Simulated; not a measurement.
**HgTe: a listed cell, distorted in several ways**

A set of self-consistent runs on HgTe under further strains and shifts, distortions that keep the symmetry, other functionals, to map its energy surface near the listed cell.

Method: DFT PBE, scalar-relativistic, plane waves, PAW.

## 1. The system as given

The structure is orthorhombic, space group Cmcm (No. 63). Conventional cell: a = 5.985 Å, b = 6.934 Å, c = 5.798 Å, α = 90.00°, β = 90.00°, γ = 90.00°. Hg (site symmetry m2m) has 5 Te at 3.02 to 3.06 Å as nearest neighbours. Te (site symmetry m2m) has 5 Hg at 3.02 to 3.06 Å as nearest neighbours.

Structure file:

```cif
data_structure
_symmetry_space_group_name_H-M 'Cmcm'
_symmetry_Int_Tables_number 63
_cell_length_a 5.9850
_cell_length_b 6.9339
_cell_length_c 5.7982
_cell_angle_alpha 90.000
_cell_angle_beta 90.000
_cell_angle_gamma 90.000
_cell_volume 240.62
loop_
_atom_site_label
_atom_site_type_symbol
_atom_site_symmetry_multiplicity
_atom_site_Wyckoff_symbol
_atom_site_fract_x
_atom_site_fract_y
_atom_site_fract_z
_atom_site_occupancy
Hg1 Hg 4 c 0.50000 0.15695 0.25000 1
Te1 Te 4 c 0.50000 0.71519 0.25000 1
```

The structure comes from the Materials Project (structure only).

## 2. A change within a subgroup

What differs from the listed cell: strain xx, yy, zz, yz, xz, xy = +5.4, -5.1, +2.3, +0.0, -0.4, +0.0 %; atoms moved by 0.06 Å root mean square, at most 0.07 Å.

File input.yaml:

```yaml
crystal:
  lattice:
    - [3.1539942713, -3.2887288494, -0.0120299224]
    - [3.1539942713, 3.2887288494, -0.0120299224]
    - [-0.0233085911, 0.0, 5.9329061687]
  atoms:
    - { symbol: Hg, position: [0.3515609761, 0.6533918181, 0.7416290435] }
    - { symbol: Hg, position: [0.6533918181, 0.3515609761, 0.2416290435] }
    - { symbol: Te, position: [0.7798416573, 0.2152055486, 0.7583709565] }
    - { symbol: Te, position: [0.2152055486, 0.7798416573, 0.2583709565] }
basis:
  ecutwfc: 420
kpoints:
  mp_grid: { grid: [8, 8, 6] }
hamiltonian:
  xc: pbe
scf:
  occupations: { method: gaussian, width: 0.1 }
output:
  forces: true
  stress: true
  eigenvalues: true
```

Command:

```bash
$ dft run input.yaml --threads 1 --pin off --max-ram 1331MiB --backend cpu --events-out ev --progress --plain --runs-dir out
```

Output, shortened:

```text
Warning: RAYON_NUM_THREADS=1 ignored (pool sized by the plan → 1); use --threads N
[...]
Pseudopotentials: kind: paw
Pseudopotential: Hg, paw, valence charge 20, recommended cutoff 420 eV (normal), Hg.paw
Pseudopotential: Te, paw, valence charge 16, recommended cutoff 420 eV (normal), Te.paw
Functional definition: PBE
[...]
Crystal: 4 atoms, lattice volume = 123.078 Å³
Basis set: ecut = 420 eV, 2419 PW (Γ), exchange–correlation on 64×64×80 points (8 copies of the dense FFT grid, shifted against one another)
Bands: 44, of which v1, the nominal top of the filled ones, is band 36 counted from 1 (35 counted from 0)
Symmetry: 2 space group operations
Space group: Cc (ITA 9), of the structure as read, at distance tolerance 5.0e-5 Å
k-points: 114 of 384 (time reversal used)
[...]
SCF iter   1: F=—  HF=-41586.679025 eV  |F-HF|=—  |Δ(HF+E_count)|=         —  Δρ=9.64e-4  dr2=1.05e-3  ethr=1.77e-3  ⟨swp⟩=7.2  Hψ=19684  notcnv=0  defer=54
[...]
SCF iter   6: F=-41586.680062 eV  HF=-41586.680062 eV  |F-HF|=1.23e-8  |Δ(HF+E_count)|=   1.39e-8  Δρ=5.30e-6  dr2=3.22e-8  ethr=1.39e-10  ⟨swp⟩=10.4  Hψ=23890  notcnv=0
[...]
SCF converged after 6 iterations
Free energy (F): -41586.680062 eV
[...]
E sigma→0 (E₀):  -41586.674069 eV
Entropy (-TS):   -0.011987 eV (-2.997 meV/atom)
Fermi energy:    9.699127 eV
[...]
--- Forces (eV/Å), atoms counted from 1 ---
  atom   1  Hg    -0.00465281     0.38388573     0.05258396
  atom   2  Hg    -0.00465281    -0.38388573     0.05258396
  atom   3  Te     0.00466296    -0.27013334    -0.05259673
  atom   4  Te     0.00466296     0.27013334    -0.05259673
[...]
--- Stress (GPa, compression-positive) ---
       -2.935386       0.000000       0.094889
        0.000000       1.828104       0.000000
        0.094889       0.000000      -0.765001
  P = ⅓ Tr σ = -0.6241 GPa (-6.241 kbar)
--- Band table (eV; the first three rows and the last of 114) ---
[...]
```

It took 89 s on 1 thread of an x86-64 CPU, shared host; peak memory 0.66 GiB.

## 3. A change within the space group

What differs from the listed cell: strain xx, yy, zz, yz, xz, xy = -1.4, -3.2, -2.1, +0.0, +0.0, +0.0 %; atoms moved by 0.06 Å root mean square, at most 0.06 Å.

File input.yaml:

```yaml
crystal:
  lattice:
    - [2.9517000545, -3.3548431854, 0.0]
    - [2.9517000545, 3.3548431854, 0.0]
    - [0.0, 0.0, 5.6762797399]
  atoms:
    - { symbol: Hg, position: [0.3345946368, 0.6654053632, 0.75] }
    - { symbol: Hg, position: [0.6654053632, 0.3345946368, 0.25] }
    - { symbol: Te, position: [0.7936555967, 0.2063444033, 0.75] }
    - { symbol: Te, position: [0.2063444033, 0.7936555967, 0.25] }
basis:
  ecutwfc: 420
kpoints:
  mp_grid: { grid: [10, 10, 8] }
hamiltonian:
  xc: pbe
scf:
  occupations: { method: gaussian, width: 0.1 }
output:
  forces: true
  stress: true
  eigenvalues: true
```

Command:

```bash
$ dft run input.yaml --threads 1 --pin off --max-ram 1331MiB --backend cpu --events-out ev --progress --plain --runs-dir out
```

Output, shortened:

```text
Warning: RAYON_NUM_THREADS=1 ignored (pool sized by the plan → 1); use --threads N
[...]
[... 4 set-up lines as earlier in the session ...]
[...]
Crystal: 4 atoms, lattice volume = 112.419 Å³
Basis set: ecut = 420 eV, 2193 PW (Γ), exchange–correlation on 60×60×80 points (8 copies of the dense FFT grid, shifted against one another)
Bands: 44, of which v1, the nominal top of the filled ones, is band 36 counted from 1 (35 counted from 0)
Symmetry: 8 space group operations
Space group: Cmcm (ITA 63), of the structure as read, at distance tolerance 4.8e-5 Å
k-points: 155 of 800
[...]
SCF iter   1: F=—  HF=-41586.790845 eV  |F-HF|=—  |Δ(HF+E_count)|=         —  Δρ=1.34e-3  dr2=2.44e-3  ethr=1.77e-3  ⟨swp⟩=7.6  Hψ=27476  notcnv=0  defer=79
[...]
SCF iter   6: F=-41586.790897 eV  HF=-41586.790897 eV  |F-HF|=1.52e-8  |Δ(HF+E_count)|=   3.44e-7  Δρ=4.96e-6  dr2=3.14e-8  ethr=1.39e-10  ⟨swp⟩=8.9  Hψ=34692  notcnv=0
[...]
SCF converged after 6 iterations
Free energy (F): -41586.790897 eV
[...]
E sigma→0 (E₀):  -41586.787179 eV
Entropy (-TS):   -0.007435 eV (-1.859 meV/atom)
Fermi energy:    11.296202 eV
[...]
--- Forces (eV/Å), atoms counted from 1 ---
  atom   1  Hg    -0.00000000    -0.03867575     0.00000000
  atom   2  Hg     0.00000000     0.03867575     0.00000000
  atom   3  Te    -0.00000000    -0.00730012     0.00000000
  atom   4  Te     0.00000000     0.00730012     0.00000000
[...]
--- Stress (GPa, compression-positive) ---
        2.971978       0.000000      -0.000000
        0.000000       1.700181       0.000000
       -0.000000       0.000000       2.760272
  P = ⅓ Tr σ = 2.4775 GPa (24.775 kbar)
--- Band table (eV; the first three rows and the last of 155) ---
[...]
```

It took 71 s on 1 thread of an x86-64 CPU, shared host; peak memory 0.74 GiB.

## 4. A distortion of lower symmetry

Against the listed cell: strain xx, yy, zz, yz, xz, xy = +2.9, -8.6, -3.6, +0.0, +0.8, +0.0 %; atoms moved by 0.10 Å root mean square, at most 0.12 Å.

File input.yaml:

```yaml
crystal:
  lattice:
    - [3.079301022, -3.1678370352, 0.0234014908]
    - [3.079301022, 3.1678370352, 0.0234014908]
    - [0.0453415877, 0.0, 5.591046832]
  atoms:
    - { symbol: Hg, position: [0.3546023834, 0.6453976166, 0.75] }
    - { symbol: Hg, position: [0.6453976166, 0.3546023834, 0.25] }
    - { symbol: Te, position: [0.768000378, 0.231999622, 0.75] }
    - { symbol: Te, position: [0.231999622, 0.768000378, 0.25] }
basis:
  ecutwfc: 420
kpoints:
  mp_grid: { grid: [10, 10, 8] }
hamiltonian:
  xc: pbe
scf:
  occupations: { method: gaussian, width: 0.1 }
output:
  forces: true
  stress: true
  eigenvalues: true
```

Command:

```bash
$ dft run input.yaml --threads 1 --pin off --max-ram 1331MiB --backend cpu --events-out ev --progress --plain --runs-dir out
```

Output, shortened:

```text
Warning: RAYON_NUM_THREADS=1 ignored (pool sized by the plan → 1); use --threads N
[...]
[... 4 set-up lines as earlier in the session ...]
[...]
Crystal: 4 atoms, lattice volume = 109.072 Å³
Basis set: ecut = 420 eV, 2127 PW (Γ), exchange–correlation on 60×60×80 points (8 copies of the dense FFT grid, shifted against one another)
Bands: 44, of which v1, the nominal top of the filled ones, is band 36 counted from 1 (35 counted from 0)
Symmetry: 4 space group operations
Space group: C2/c (ITA 15), of the structure as read, at distance tolerance 4.8e-5 Å
k-points: 227 of 800
[...]
SCF iter   1: F=—  HF=-41586.107839 eV  |F-HF|=—  |Δ(HF+E_count)|=         —  Δρ=1.12e-3  dr2=1.31e-3  ethr=1.77e-3  ⟨swp⟩=7.5  Hψ=41554  notcnv=0  defer=134
[...]
SCF iter   7: F=-41586.108600 eV  HF=-41586.108600 eV  |F-HF|=1.82e-10  |Δ(HF+E_count)|=   4.17e-8  Δρ=1.53e-6  dr2=2.60e-9  ethr=1.39e-10  ⟨swp⟩=10.3  Hψ=45272  notcnv=0
[...]
SCF converged after 7 iterations
Free energy (F): -41586.108600 eV
[...]
E sigma→0 (E₀):  -41586.103599 eV
Entropy (-TS):   -0.010001 eV (-2.500 meV/atom)
Fermi energy:    11.791962 eV
[...]
--- Forces (eV/Å), atoms counted from 1 ---
  atom   1  Hg    -0.00000000     1.70936359    -0.00000000
  atom   2  Hg     0.00000000    -1.70936359     0.00000000
  atom   3  Te     0.00000000    -1.95642252     0.00000000
  atom   4  Te     0.00000000     1.95642252     0.00000000
[...]
--- Stress (GPa, compression-positive) ---
        0.973090       0.000000      -0.150808
        0.000000      16.005480      -0.000000
       -0.150808      -0.000000       9.335910
  P = ⅓ Tr σ = 8.7715 GPa (87.715 kbar)
--- Band table (eV; the first three rows and the last of 227) ---
[...]
```

It took 1.7 min on 1 thread of an x86-64 CPU, shared host; peak memory 0.9 GiB.

Sizes of the forces (eV/Å): Hg1 1.71, Hg2 1.71, Te3 1.96, Te4 1.96.

## 5. Another functional, on a distorted cell: LDA

Against the listed cell: strain xx, yy, zz, yz, xz, xy = +2.8, +1.0, +1.6, +0.0, +0.0, +0.0 %; atoms moved by 0.03 Å root mean square, at most 0.04 Å.

File input.yaml:

```yaml
crystal:
  lattice:
    - [3.0752910479, -3.5002461877, 0.0]
    - [3.0752910479, 3.5002461877, 0.0]
    - [0.0, 0.0, 5.8892460465]
  atoms:
    - { symbol: Hg, position: [0.3447545722, 0.6552454278, 0.75] }
    - { symbol: Hg, position: [0.6552454278, 0.3447545722, 0.25] }
    - { symbol: Te, position: [0.7906855035, 0.2093144965, 0.75] }
    - { symbol: Te, position: [0.2093144965, 0.7906855035, 0.25] }
basis:
  ecutwfc: 420
kpoints:
  mp_grid: { grid: [10, 10, 8] }
hamiltonian:
  xc: lda
scf:
  occupations: { method: gaussian, width: 0.1 }
output:
  forces: true
  stress: true
  eigenvalues: true
  populations: true
  write_density: true
  write_potential: true
  elf: true
  volumetric_format: npy
```

Command:

```bash
$ dft run input.yaml --threads 1 --pin off --max-ram 1331MiB --backend cpu --events-out ev --progress --plain --runs-dir out
```

Output:

```text
Warning: RAYON_NUM_THREADS=1 ignored (pool sized by the plan → 1); use --threads N
Engine: dft, x86_64-unknown-linux-gnu
[... 3 set-up lines as earlier in the session ...]
Functional definition: SPW92
  exchange = slater_x
  correlation = pw_c
Crystal: 4 atoms, lattice volume = 126.787 Å³
Basis set: ecut = 420 eV, 2507 PW (Γ)
Bands: 44, of which v1, the nominal top of the filled ones, is band 36 counted from 1 (35 counted from 0)
[... 1 set-up line as earlier in the session ...]
Space group: Cmcm (ITA 63), of the structure as read, at distance tolerance 5.0e-5 Å
k-points: 155 of 800
Non-local potential: Hg, projectors of the file, l = 0: 3, l = 1: 2, l = 2: 2, l = 3: 1
Non-local potential: Te, projectors of the file, l = 0: 2, l = 1: 2, l = 2: 2, l = 3: 2
PAW form: soft (Blöchl's): semilocal exchange-correlation on the pseudo side does not see the compensation charge
PAW frozen core: Hg, regenerated for the run's functional, and the local potential with it (the file was generated under x = pbe(κ = 0.804, μ = 0.2195149727645171), c = pbe(β = 0.06672455060314922))
PAW frozen core: Te, regenerated for the run's functional, and the local potential with it (the file was generated under x = pbe(κ = 0.804, μ = 0.2195149727645171), c = pbe(β = 0.06672455060314922))
PAW one-centre angular grid: Hg, 590 points (default); XC on 64 Gauss nodes
PAW one-centre angular grid: Te, 590 points (default); XC on 64 Gauss nodes
Initial density: superposition of atomic densities (neutral atoms: chi_scale 0, normalization atom), corrected by the library's trained network
Initial wavefunctions: pseudopotential atomic-orbital guess
Functional: x = slater, c = lda
SCF iter   1: F=—  HF=-40698.921037 eV  |F-HF|=—  |Δ(HF+E_count)|=         —  Δρ=4.62e-3  dr2=1.53e-2  ethr=1.77e-3  ⟨swp⟩=7.2  Hψ=26601  notcnv=0  defer=58
preconditioner: auto → LDOS  [metal: Δε(μ)=0.011 eV  Ē_g=9.897 eV  σ=0.100 eV  W_gap=0.06  n_scr=28 (ndim 8)  ℏωp=19.8 eV  f_vac=0.036  D(μ)=1.86/eV (n_scr^D=6)  β→1.0]
SCF iter   2: F=—  HF=-40698.918187 eV  |F-HF|=—  |Δ(HF+E_count)|=   2.85e-3  Δρ=2.49e-3  dr2=6.71e-3  ethr=2.13e-5  ⟨swp⟩=2.0  Hψ=13372  notcnv=0  defer=112
SCF iter   3: F=—  HF=-40698.915012 eV  |F-HF|=—  |Δ(HF+E_count)|=   3.18e-3  Δρ=5.14e-4  dr2=2.79e-4  ethr=9.32e-6  ⟨swp⟩=2.0  Hψ=11719  notcnv=0  defer=112
SCF iter   4: F=—  HF=-40698.914924 eV  |F-HF|=—  |Δ(HF+E_count)|=   8.78e-5  Δρ=7.74e-5  dr2=8.18e-6  ethr=3.88e-7  ⟨swp⟩=2.0  Hψ=11665  notcnv=0  defer=112
SCF iter   5: F=—  HF=-40698.914924 eV  |F-HF|=—  |Δ(HF+E_count)|=   2.10e-7  Δρ=1.60e-5  dr2=1.51e-7  ethr=1.14e-8  ⟨swp⟩=2.0  Hψ=10801  notcnv=0  defer=112
```

Wall time 64 s (1 thread of an x86-64 CPU, shared host).

Time ran out before the run ended; nothing from it is used below.

## 6. Results

| step | case | energy (meV/atom) | pressure (GPa) | largest force (eV/Å) | gap on the mesh (eV) |
| --- | --- | --- | --- | --- | --- |
| 2 | a change within a subgroup | +0.0 | -0.6 | 0.39 | 0.00 |
| 3 | a change within the space group | -28.3* | 2.5 | 0.04 | 0.00 |
| 4 | a distortion of lower symmetry | +142.6* | 8.8 | 1.96 | 0.00 |
| 5 | another functional, on a distorted cell: LDA | timeout |  |  |  |

Energies are counted from step 2, with the smearing taken to zero; a star marks another k mesh, which can shift energies by itself, so starred rows don't rank against the others. A gap of 0.00 means none on the mesh at this level.

**Reading.** Among the distorted cells of the listed formula and level the largest force, 1.96 eV/Å, comes in step 4, shared by 2 atoms. The distorted cells of the listed formula and level show no gap on the mesh. The runs treat Hg, Te without spin-orbit coupling.
